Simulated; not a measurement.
# Cr5Se8: one candidate structure, part 2 of 2

Where does Cr5Se8 go from the start given, structure listed in a database for this formula (C2/m, No. 12)?

DFT PBE, scalar-relativistic, plane waves, PAW. The steps go on from the part before.

## (3) Relaxing cell and atoms

input.yaml

```yaml
crystal:
  lattice:
    - [5.8409878213, -3.6237377758, 0.0]
    - [5.8409878213, 3.6237377758, 0.0]
    - [-5.723121749, 0.0, 6.2868516703]
  atoms:
    - { symbol: Cr, position: [0.0, 0.0, 0.0], spin: 3.2 }
    - { symbol: Cr, position: [0.26972778, 0.26972778, 0.00971416], spin: 2.99 }
    - { symbol: Cr, position: [0.73027222, 0.73027222, 0.99028584], spin: 2.99 }
    - { symbol: Cr, position: [0.27031586, 0.72968414, 0.5], spin: 2.96 }
    - { symbol: Cr, position: [0.72968414, 0.27031586, 0.5], spin: 2.96 }
    - { symbol: Se, position: [0.97798972, 0.97798972, 0.67774673], spin: -0.15 }
    - { symbol: Se, position: [0.02201028, 0.02201028, 0.32225327], spin: -0.15 }
    - { symbol: Se, position: [0.45442413, 0.45442413, 0.66712621], spin: -0.16 }
    - { symbol: Se, position: [0.54557587, 0.54557587, 0.33287379], spin: -0.16 }
    - { symbol: Se, position: [0.02836082, 0.54624108, 0.83033614], spin: -0.14 }
    - { symbol: Se, position: [0.54624108, 0.02836082, 0.83033614], spin: -0.14 }
    - { symbol: Se, position: [0.97163918, 0.45375892, 0.16966386], spin: -0.14 }
    - { symbol: Se, position: [0.45375892, 0.97163918, 0.16966386], spin: -0.14 }
basis:
  ecutwfc: 420
kpoints:
  mp_grid: { grid: [8, 8, 6] }
hamiltonian:
  xc: pbe
scf:
  occupations: { method: gaussian, width: 0.1 }
output:
  forces: true
  stress: true
  eigenvalues: true
  populations: true
magnetization:
  spin_polarized: true
relax:
  adjacent_minimum: "off"
  f_tol: 0.01
  max_steps: 80
  cell: { stress_tol: 0.05 }
```

The run is started by

```sh
$ dft run input.yaml --threads 8 --pin off --max-ram 20480MiB --backend cpu --events-out ev --progress --plain --runs-dir out
```

The log of the run:

```text
Warning: RAYON_NUM_THREADS=8 ignored (pool sized by the plan → 8); use --threads N
Engine: dft, x86_64-unknown-linux-gnu
Pseudopotentials: kind: paw
Pseudopotential: Cr, paw, valence charge 14, recommended cutoff 420 eV (normal), Cr.paw
Pseudopotential: Se, paw, valence charge 16, recommended cutoff 420 eV (normal), Se.paw
Functional definition: PBE
  parameter kappa = 0.804
  parameter beta = 0.06672455060314922
  exchange = pbe_x(kappa = kappa, mu = beta*pi^2/3)
  correlation = pbe_c(beta = beta)
Crystal: 13 atoms, lattice volume = 266.138 Å³
Basis set: ecut = 420 eV, 5191 PW (Γ), exchange–correlation on 96×96×120 points (8 copies of the dense FFT grid, shifted against one another)
Bands: 129, of which v1, the nominal top of the filled ones, is band 99 counted from 1 (98 counted from 0)
Symmetry: 4 space group operations
Space group: C2/m (ITA 12), of the structure as read, at distance tolerance 6.4e-5 Å
Magnetic group: BNS 12.58 (UNI 65), of the structure as read, at distance tolerance 6.4e-5 Å
k-points: 114 of 384
Non-local potential: Cr, projectors of the file, l = 0: 3, l = 1: 2, l = 2: 3, l = 3: 1
Non-local potential: Se, projectors of the file, l = 0: 2, l = 1: 2, l = 2: 3, l = 3: 1
PAW form: soft (Blöchl's): semilocal exchange-correlation on the pseudo side does not see the compensation charge
PAW one-centre angular grid: Cr, 590 points (default); XC on 64 Gauss nodes
PAW one-centre angular grid: Se, 590 points (default); XC on 64 Gauss nodes
Initial density: superposition of atomic densities (chi_scale 0.1, normalization cell, long waves kept (reshape's long-wave potential 0.04 eV rms))
Starting moments: Σ|m| = 16.28 μB on 13 of 13 sites
Initial wavefunctions: pseudopotential atomic-orbital guess
Functional: x = pbe(κ = 0.804, μ = 0.2195149727645171), c = pbe(β = 0.06672455060314922)
SCF iter   1: F=—  HF=-60647.425253 eV  |F-HF|=—  |Δ(HF+E_count)|=         —  Δρ=2.72e-2 (↑2.47e-2 ↓2.72e-2)  dr2=7.04e0  dr2_m=5.27e-1  M=13.834 μB ∫|m|=15.541 μB  β_m=0.30  ethr=3.10e-3  ⟨swp⟩=5.2  Hψ=98685  notcnv=0  defer=156
Mixer restart at iter 1: flushing history
preconditioner: auto → Kerker (q_TF=auto, 2.597 Å⁻¹)  [metal: Δε(μ)=0.001 eV  Ē_g=8.615 eV  σ=0.100 eV  W_gap=0.00  n_scr=70 (ndim 8)  ℏωp=20.1 eV  f_vac=0.027  D(μ)=6.62/eV (n_scr^D=44)]
spin=Collinear: Kerker preconditioning applied to the charge; magnetization (m = ρ↑ − ρ↓) channel mixes plain (no charge-response kernel on spin).
SCF iter   2: F=—  HF=-60647.238507 eV  |F-HF|=—  |Δ(HF+E_count)|=   1.87e-1  Δρ=2.17e-2 (↑1.91e-2 ↓2.17e-2)  dr2=4.33e0  dr2_m=3.90e-1  M=13.979 μB ∫|m|=15.810 μB  β_m=0.64  ethr=3.10e-3  ⟨swp⟩=2.0  Hψ=36674  notcnv=0  defer=3934
SCF iter   3: F=—  HF=-60648.028048 eV  |F-HF|=—  |Δ(HF+E_count)|=   7.90e-1  Δρ=5.82e-3 (↑4.20e-3 ↓5.82e-3)  dr2=3.79e-1  dr2_m=4.03e-3  M=14.014 μB ∫|m|=16.526 μB  β_m=0.64  ethr=2.19e-3  ⟨swp⟩=2.0  Hψ=38957  notcnv=0  defer=3934
SCF iter   4: F=—  HF=-60648.133087 eV  |F-HF|=—  |Δ(HF+E_count)|=   1.05e-1  Δρ=2.96e-3 (↑2.54e-3 ↓2.96e-3)  dr2=9.96e-2  dr2_m=5.16e-3  M=14.012 μB ∫|m|=16.731 μB  β_m=0.82  ethr=1.91e-4  ⟨swp⟩=2.0  Hψ=46526  notcnv=0  defer=4012
SCF iter   5: F=—  HF=-60648.127161 eV  |F-HF|=—  |Δ(HF+E_count)|=         —  Δρ=2.28e-3 (↑2.28e-3 ↓1.10e-3)  dr2=2.19e-2  dr2_m=5.02e-3  M=14.009 μB ∫|m|=16.963 μB  β_m=0.82  ethr=5.03e-5  ⟨swp⟩=2.4  Hψ=45498  notcnv=0  defer=4010
Mixer restart at iter 5: flushing history
SCF iter   6: F=—  HF=-60648.131127 eV  |F-HF|=—  |Δ(HF+E_count)|=   3.97e-3  Δρ=1.42e-3 (↑1.42e-3 ↓4.34e-4)  dr2=1.52e-2  dr2_m=1.04e-3  M=14.011 μB ∫|m|=16.987 μB  β_m=0.78  ethr=1.11e-5  ⟨swp⟩=2.0  Hψ=53705  notcnv=0  defer=4010
SCF iter   7: F=—  HF=-60648.130076 eV  |F-HF|=—  |Δ(HF+E_count)|=   1.05e-3  Δρ=7.11e-4 (↑7.11e-4 ↓3.35e-4)  dr2=7.38e-3  dr2_m=1.95e-4  M=14.010 μB ∫|m|=16.989 μB  β_m=0.79  ethr=7.69e-6  ⟨swp⟩=2.0  Hψ=43737  notcnv=0  defer=4004
SCF iter   8: F=—  HF=-60648.130119 eV  |F-HF|=—  |Δ(HF+E_count)|=   4.31e-5  Δρ=2.81e-4 (↑2.81e-4 ↓2.39e-4)  dr2=2.80e-3  dr2_m=3.57e-5  M=14.010 μB ∫|m|=16.994 μB  β_m=0.82  ethr=3.73e-6  ⟨swp⟩=1.6  Hψ=32332  notcnv=0  defer=3993
SCF iter   9: F=—  HF=-60648.130192 eV  |F-HF|=—  |Δ(HF+E_count)|=   7.33e-5  Δρ=2.29e-4 (↑2.29e-4 ↓1.37e-4)  dr2=6.95e-4  dr2_m=1.59e-5  M=14.010 μB ∫|m|=16.990 μB  β_m=0.79  ethr=1.41e-6  ⟨swp⟩=2.0  Hψ=51013  notcnv=0  defer=3993
SCF iter  10: F=—  HF=-60648.130280 eV  |F-HF|=—  |Δ(HF+E_count)|=   8.72e-5  Δρ=8.31e-5 (↑8.16e-5 ↓8.31e-5)  dr2=1.22e-4  dr2_m=3.37e-6  M=14.010 μB ∫|m|=16.991 μB  β_m=0.90  ethr=3.51e-7  ⟨swp⟩=2.5  Hψ=50007  notcnv=0  defer=3989
SCF iter  11: F=—  HF=-60648.130300 eV  |F-HF|=—  |Δ(HF+E_count)|=   2.09e-5  Δρ=7.55e-5 (↑7.55e-5 ↓3.01e-5)  dr2=3.12e-5  dr2_m=1.59e-6  M=14.010 μB ∫|m|=16.994 μB  β_m=0.93  ethr=6.16e-8  ⟨swp⟩=2.0  Hψ=38438  notcnv=0  defer=3989
SCF iter  12: F=—  HF=-60648.130302 eV  |F-HF|=—  |Δ(HF+E_count)|=   1.58e-6  Δρ=4.11e-5 (↑4.11e-5 ↓9.43e-6)  dr2=5.93e-6  dr2_m=8.84e-7  M=14.010 μB ∫|m|=16.991 μB  β_m=0.80  ethr=1.58e-8  ⟨swp⟩=2.0  Hψ=51579  notcnv=0  defer=3986
SCF iter  13: F=—  HF=-60648.130301 eV  |F-HF|=—  |Δ(HF+E_count)|=   4.89e-7  Δρ=1.03e-5 (↑1.03e-5 ↓5.14e-6)  dr2=7.63e-7  dr2_m=5.49e-8  M=14.010 μB ∫|m|=16.992 μB  β_m=0.90  ethr=2.99e-9  ⟨swp⟩=2.0  Hψ=40939  notcnv=0  defer=3986
SCF iter  14: F=—  HF=-60648.130302 eV  |F-HF|=—  |Δ(HF+E_count)|=   4.44e-7  Δρ=4.01e-6 (↑4.01e-6 ↓1.89e-6)  dr2=9.88e-8  dr2_m=7.31e-9  M=14.010 μB ∫|m|=16.992 μB  β_m=0.84  ethr=3.85e-10  ⟨swp⟩=2.0  Hψ=38206  notcnv=0  defer=3986
SCF iter  15: F=—  HF=-60648.130302 eV  |F-HF|=—  |Δ(HF+E_count)|=   3.85e-8  Δρ=2.82e-6 (↑2.82e-6 ↓1.39e-6)  dr2=6.67e-8  dr2_m=2.09e-9  M=14.010 μB ∫|m|=16.992 μB  β_m=0.80  ethr=4.99e-11  ⟨swp⟩=2.0  Hψ=46294  notcnv=0  defer=3986
SCF iter  16: F=-60648.130302 eV  HF=-60648.130302 eV  |F-HF|=5.21e-8  |Δ(HF+E_count)|=   1.51e-8  Δρ=3.05e-6 (↑3.05e-6 ↓1.14e-6)  dr2=5.95e-8  dr2_m=2.98e-9  M=14.010 μB ∫|m|=16.992 μB  ethr=3.37e-11  ⟨swp⟩=8.6  Hψ=121468  notcnv=0
SCF 1 converged in 16 iterations: F = -60648.130302 eV  dr2 = 5.95e-8
relax step   1: F+E_penalty+E_count = -60648.13030193 eV  Δ(F+E_penalty+E_count) = +0.000e0 eV  max|allowed force component| = 1.279e-1 eV/Å  Δτ_max = 0.0000 Å  P = -0.010 GPa  Ω = 266.138 Å³  (16 SCF iters, dr2 threshold 1.00e-7 eV, accepted)
[... 19 lines left out ...]
relax step   2: F+E_penalty+E_count = -60648.13350120 eV  Δ(F+E_penalty+E_count) = -3.199e-3 eV  max|allowed force component| = 4.641e-2 eV/Å  Δτ_max = 0.0263 Å  P = +0.041 GPa  Ω = 264.995 Å³  energy of the carried Pulay correction = +1.952e-4 eV  (10 SCF iters, dr2 threshold 1.02e-6 eV, accepted)
[... 14 lines left out ...]
relax step   3: F+E_penalty+E_count = -60648.13563350 eV  Δ(F+E_penalty+E_count) = -2.132e-3 eV  max|allowed force component| = 1.977e-2 eV/Å  Δτ_max = 0.0137 Å  P = +0.001 GPa  Ω = 265.728 Å³  energy of the carried Pulay correction = +6.997e-5 eV  (9 SCF iters, dr2 threshold 1.35e-7 eV, accepted)
[... 13 lines left out ...]
relax step   4: F+E_penalty+E_count = -60648.13570046 eV  Δ(F+E_penalty+E_count) = -6.697e-5 eV  max|allowed force component| = 1.115e-2 eV/Å  Δτ_max = 0.0018 Å  P = +0.002 GPa  Ω = 265.782 Å³  energy of the carried Pulay correction = +6.075e-5 eV  (8 SCF iters, dr2 threshold 2.44e-8 eV, accepted)
[... 15 lines left out ...]
relax step   5: F+E_penalty+E_count = -60648.13572112 eV  Δ(F+E_penalty+E_count) = -2.065e-5 eV  max|allowed force component| = 3.983e-4 eV/Å  Δτ_max = 0.0019 Å  P = -0.000 GPa  Ω = 265.808 Å³  energy of the carried Pulay correction = +5.624e-5 eV  (9 SCF iters, dr2 threshold 7.78e-9 eV, accepted)
[... 9 lines left out ...]
relax step   6: F+E_penalty+E_count = -60648.13566901 eV  Δ(F+E_penalty+E_count) = +5.211e-5 eV  max|allowed force component| = 3.959e-4 eV/Å  Δτ_max = 0.0000 Å  P = -0.001 GPa  Ω = 265.808 Å³  stress off target by 1.16e-3 GPa  SCF on the basis re-selected at this cell (its energy is not comparable with the rows above)  (5 SCF iters)
basis re-selected at this cell: Δ(F+E_penalty+E_count) = +5.211e-5 eV, ΔP = -0.000 GPa vs the last step (what re-selecting the basis moved, of the pressure what is left beyond the Pulay correction that the steps carried, after the strain that the cell walked since its last selection, with what the two solves' SCF thresholds leave and, on support functions, any second-order correction that the steps lacked; it is no measure of the basis error at this ecutwfc). This SCF's stress stands 1.16e-3 GPa from its target on what of the cell is left free (relax.cell.stress_tol is 5.00e-2 GPa) and its largest allowed force component is 3.96e-4 eV/Å (relax.f_tol is 1.00e-2 eV/Å): within both
an SCF from ferrimagnetic starting moments (-3.20, 2.99, 2.99, 2.96, 2.96, -0.15, -0.15, -0.16, -0.16, -0.14, -0.14, -0.14, -0.14 Bohr magnetons, atom by atom) was not made, so that it is not known whether that order lies lower: the deck asks for what bars it, or types moments that do (magnetization.spin_polarized, in the input reference, names some of the keys), or the run goes by scf.lower_state_search: light, the default, which as a rule tries one only behind a close that has lost an order of both signs, or on which an open d or half-filled 4f shell of a PAW file has lost a moment that was set nearer to Hund's than to what is left; or, under a Hubbard U, one that names an f shell that the input leaves bare beside given moments, or a larger moment for a shell of low spin that is given one. standard, with a start from the atoms, tries one behind each close (in a relaxation, ahead of its steps or at their end). To set out from that order, type those moments (crystal.atoms[].spin; where shells were raised to Hund's moment, beside crystal.symmetry.detect: false) under scf.lower_state_search: light. The bands of the close that named these starting moments, or of the one ahead of a search that led to it (under cold or Methfessel-Paxton smearing those of the Gaussian ahead of it) read a cost of +22.78 meV for the turn to them, carried on from a small turn (+22.78 by the pairs of d shells alone)
SCF converged after 5 iterations
Magnetization: 14.0071 μB (106.0036 up, 91.9964 down)
Absolute magnetization: 16.8979 μB (∫|ρ↑−ρ↓|, with the PAW one-centre terms)
Spin contamination: 0.7253 ħ² per cell (⟨S²⟩ above its minimum at these occupations)
Per-site moments (μB) at R_I (Å): [(2.921420213115817, 1.052378304173117), (2.7164409827294547, 1.0117315832221816), (2.7164409827294533, 1.011731583222181), (2.669560785437096, 1.015136222341), (2.669560785437097, 1.015136222341), (-0.13728237341396873, 1.0625366405248688), (-0.13728237341396854, 1.062536640524869), (-0.14608698938233006, 1.011731583222181), (-0.14608698938233042, 1.0117315832221816), (-0.1302405113349534, 1.0380858194113007), (-0.1302405113349535, 1.0380858194113007), (-0.13024051133495373, 1.0380858194113005), (-0.1302405113349538, 1.0380858194113005)]
Free energy (F): -60648.135669 eV
Harris-Foulkes:  -60648.135669 eV  (|F-HF|=2.18e-11)
Internal energy: -60648.113020 eV  (E = F + TS)
E sigma→0 (E₀):  -60648.124344 eV
Entropy (-TS):   -0.022649 eV (-1.742 meV/atom)
Fermi energy:    10.106116 eV
--- Per-component energies (eV) ---
  E_band       = -4155.788005
  E_kinetic    = 2655.191504
  E_local      = -28117.133738  (includes V_loc(G=0)·N_el)
  E_nonlocal   = -4353.515550
  E_hartree    = 13395.643559
  E_xc         = -1526.869701
  E_vxc        = -1669.133624  (∫ρ·V_xc dr)
  E_paw        = -21278.870903  (= ΣΔE_a)
  E_vpaw       = 537.518590  (= ΣTr[D̂ρ^β])
  E_aug_tail   = -0.003023  (compensation charges beyond the density's cutoff)
  E_ewald      = -21422.555169
  E_smearing   = -0.022649  (= −TS)
  E_closure    = 0.000000  (closes the sum)
  Σ components = -60648.135669   (vs F -60648.135669, Δ=0.00e0)
--- Forces (eV/Å), atoms counted from 1 ---
  atom   1  Cr     0.00000000     0.00000000     0.00000000
  atom   2  Cr    -0.00013654     0.00000000     0.00024492
  atom   3  Cr     0.00013654     0.00000000    -0.00024492
  atom   4  Cr     0.00000000    -0.00028303     0.00000000
  atom   5  Cr     0.00000000     0.00028303     0.00000000
  atom   6  Se    -0.00031433     0.00000000     0.00039592
  atom   7  Se     0.00031433     0.00000000    -0.00039592
  atom   8  Se     0.00006512     0.00000000    -0.00010038
  atom   9  Se    -0.00006512     0.00000000     0.00010038
  atom  10  Se     0.00016169     0.00005606     0.00004181
  atom  11  Se     0.00016169    -0.00005606     0.00004181
  atom  12  Se    -0.00016169    -0.00005606    -0.00004181
  atom  13  Se    -0.00016169     0.00005606    -0.00004181
  max |Σ_I F_I| component: 9.49e-20 eV/Å
--- Stress (GPa, compression-positive) ---
       -0.000203       0.000000      -0.000143
        0.000000      -0.000789       0.000000
       -0.000143       0.000000      -0.001138
  P = ⅓ Tr σ = -0.0007 GPa (-0.007 kbar)
--- Band table (eV; the first three rows and the last of 228) ---
  k-point 0 ↑: bands = ["-62.7570", "-62.6986", "-62.6973", "-62.5806", "-62.5801", "-37.4207", "-37.4207", "-37.4201", "-37.4199", "-37.4149", "-37.4144", "-37.4136", "-37.4135", "-37.4093", "-37.4092", "-37.4089", "-37.4089", "-37.3912", "-37.3910", "-37.3906", "-37.3905", "-37.3900", "-37.3897", "-37.3894", "-37.3889", "-37.3240", "-37.3234", "-37.3194", "-37.3188", "-37.3094", "-37.3093", "-37.2897", "-37.2896", "-37.2869", "-37.2869", "-37.2264", "-37.2258", "-37.2201", "-37.2200", "-37.2050", "-37.2049", "-37.2012", "-37.2006", "-37.1932", "-37.1930", "-34.1406", "-34.1308", "-34.0966", "-34.0720", "-34.0688", "-34.0679", "-34.0457", "-34.0373", "-34.0335", "-33.9512", "-33.9472", "-33.9455", "-33.9388", "-33.9294", "-33.9292", "-4.0515", "-2.5669", "-2.4625", "-2.4597", "-2.3350", "-2.3183", "-2.2870", "-2.2561", "4.0396", "4.4334", "4.4768", "4.5921", "5.0378", "5.3274", "6.0775", "6.4228", "6.5856", "6.9624", "7.0181", "7.0788", "7.0910", "7.1790", "7.2050", "7.2409", "7.5407", "7.5950", "7.8528", "8.0294", "8.4277", "8.4528", "8.5885", "8.6303", "8.7003", "8.7042", "8.8955", "9.0371", "9.1072", "9.1561", "9.1810", "9.2498", "9.2892", "9.3423", "9.5065", "9.8164", "10.1924", "10.3437", "10.4853", "10.6785", "10.7177", "11.7921", "11.8463", "11.8569", "12.1271", "12.2331", "12.3965", "12.6185", "12.8313", "14.6153", "14.8343", "15.0178", "15.1543", "15.2585", "15.5943", "15.6668", "15.8909", "16.8114", "17.1050", "17.1539", "17.7127"]
[... 3 lines left out ...]
--- Relaxed structure (5 steps of the walk, 5 accepted, 1 SCFs on fresh bases) ---
  F+E_penalty+E_count = -60648.13566901 eV   max|allowed force component| = 3.959e-4 eV/Å   (the final SCF, on the basis selected at the relaxed cell)
  cell:  # Å, volume = 265.8081 Å³
    - [5.846994553912526, -3.62265617671561, 0.007880039108812398]
    - [5.846994553912526, 3.62265617671561, 0.007880039108812398]
    - [-5.72052571979364, -6.120597307992629e-20, 6.266780268897202]
  atoms:
    - { symbol: Cr, position: [-6.869363903872604e-20, 4.120277803375931e-20, -3.648097197007679e-21] }
    - { symbol: Cr, position: [0.2700470267779744, 0.2700470267779744, 0.011512063946140476] }
    - { symbol: Cr, position: [0.7299529732220253, 0.7299529732220253, 0.9884879360538591] }
    - { symbol: Cr, position: [0.2728985693977502, 0.7271014306022496, 0.4999999999999999] }
    - { symbol: Cr, position: [0.7271014306022496, 0.2728985693977502, 0.4999999999999999] }
    - { symbol: Se, position: [0.9789507557655763, 0.9789507557655763, 0.6770395936831283] }
    - { symbol: Se, position: [0.02104924423442342, 0.02104924423442342, 0.32296040631687156] }
    - { symbol: Se, position: [0.45352487817515075, 0.45352487817515075, 0.6672852119361465] }
    - { symbol: Se, position: [0.5464751218248491, 0.5464751218248491, 0.3327147880638534] }
    - { symbol: Se, position: [0.02913499124599539, 0.5453798446885006, 0.8298005780808059] }
    - { symbol: Se, position: [0.5453798446885006, 0.02913499124599539, 0.8298005780808059] }
    - { symbol: Se, position: [0.9708650087540046, 0.4546201553114993, 0.17019942191919388] }
    - { symbol: Se, position: [0.4546201553114993, 0.9708650087540046, 0.17019942191919388] }
--- Löwdin populations: 13 sites ---
  site symbol       q [e]    m [muB]
     0     Cr     13.3632     3.2671
     1     Cr     13.3744     3.0909
     2     Cr     13.3744     3.0909
     3     Cr     13.3688     3.0249
     4     Cr     13.3688     3.0249
     5     Se     16.3468    -0.1985
     6     Se     16.3468    -0.1985
     7     Se     16.2654    -0.2374
     8     Se     16.2654    -0.2374
     9     Se     16.3051    -0.1954
    10     Se     16.3051    -0.1954
    11     Se     16.3051    -0.1954
    12     Se     16.3051    -0.1954
  spilling = 0.003563 (of n_electrons = 198.000000)
```

Run time: 15 min. Hardware: 8 threads of AMD EPYC 7R43 (Zen 3), shared host; peak memory 5.4 GiB.

Step by step:

| step | energy from step 1 (eV/cell) | largest force component (eV/Å) | pressure (GPa) | volume (Å³) |
| --- | --- | --- | --- | --- |
| 1 | 0.0000 | 0.1279 | -0.01 | 266.14 |
| 2 | -0.0032 | 0.0464 | 0.04 | 265.00 |
| 3 | -0.0053 | 0.0198 | 0.00 | 265.73 |
| 4 | -0.0054 | 0.0112 | 0.00 | 265.78 |
| 5 | -0.0054 | 0.0004 | 0.00 | 265.81 |
| 6 | -0.0054 | 0.0004 | 0.00 | 265.81 |

Step 1 is the start. Step 6 repeats the geometry before it on a plane-wave basis chosen anew for that cell, so its energy need not be comparable with the rows above.

Lengths and angles in the start's conventional setting:

|  | before | after | change |
| --- | --- | --- | --- |
| a (Å) | 11.682 | 11.694 | +0.1 % |
| b (Å) | 7.247 | 7.245 | 0.0 % |
| c (Å) | 8.502 | 8.485 | -0.2 % |
| volume (Å³/atom) | 20.47 | 20.45 | -0.1 % |
| shortest distance (Å) | 2.452 | 2.453 | 0.0 % |
| space group (0.01 Å) | C2/m | C2/m | same |

The run keeps the 4 symmetry operations of the start, so it could not have lowered the symmetry.

Site by site:

| atom | moment in the atom's sphere (μB) | Löwdin electrons |
| --- | --- | --- |
| Cr1 | 2.92 | 13.36 |
| Cr2 | 2.72 | 13.37 |
| Cr3 | 2.72 | 13.37 |
| Cr4 | 2.67 | 13.37 |
| Cr5 | 2.67 | 13.37 |
| Se6 | -0.14 | 16.35 |
| Se7 | -0.14 | 16.35 |
| Se8 | -0.15 | 16.27 |
| Se9 | -0.15 | 16.27 |
| Se10 | -0.13 | 16.31 |
| Se11 | -0.13 | 16.31 |
| Se12 | -0.13 | 16.31 |
| Se13 | -0.13 | 16.31 |

The Löwdin counts miss 0.71 of the 198 electrons, which the atomic orbitals do not span, so they are no charges.

## (4) Results

The summary covers parts 1 to 2. Changes of volume or cell count from the first structure of part 1.

Formation energies count from the elements, computed with the same settings in runs not shown here.

```
                          quantity                                                                        value
               cell (conventional)  a = 11.694 Å, b = 7.245 Å, c = 8.485 Å, α = 90.00°, β = 132.31°, γ = 90.00°
                       space group                                                                C2/m (No. 12)
                            volume                                                                20.45 Å³/atom
                   gap on the mesh                                                                 none (metal)
formation energy from the elements                                                               -0.519 eV/atom
                    largest moment                                                                      2.92 μB
```

In words: The space group stayed C2/m, and from the first guess the volume went from 20.47 to 20.45 Å³/atom. With -0.52 eV/atom it lies under the elements, which doesn't yet make it stable against other compounds of them.
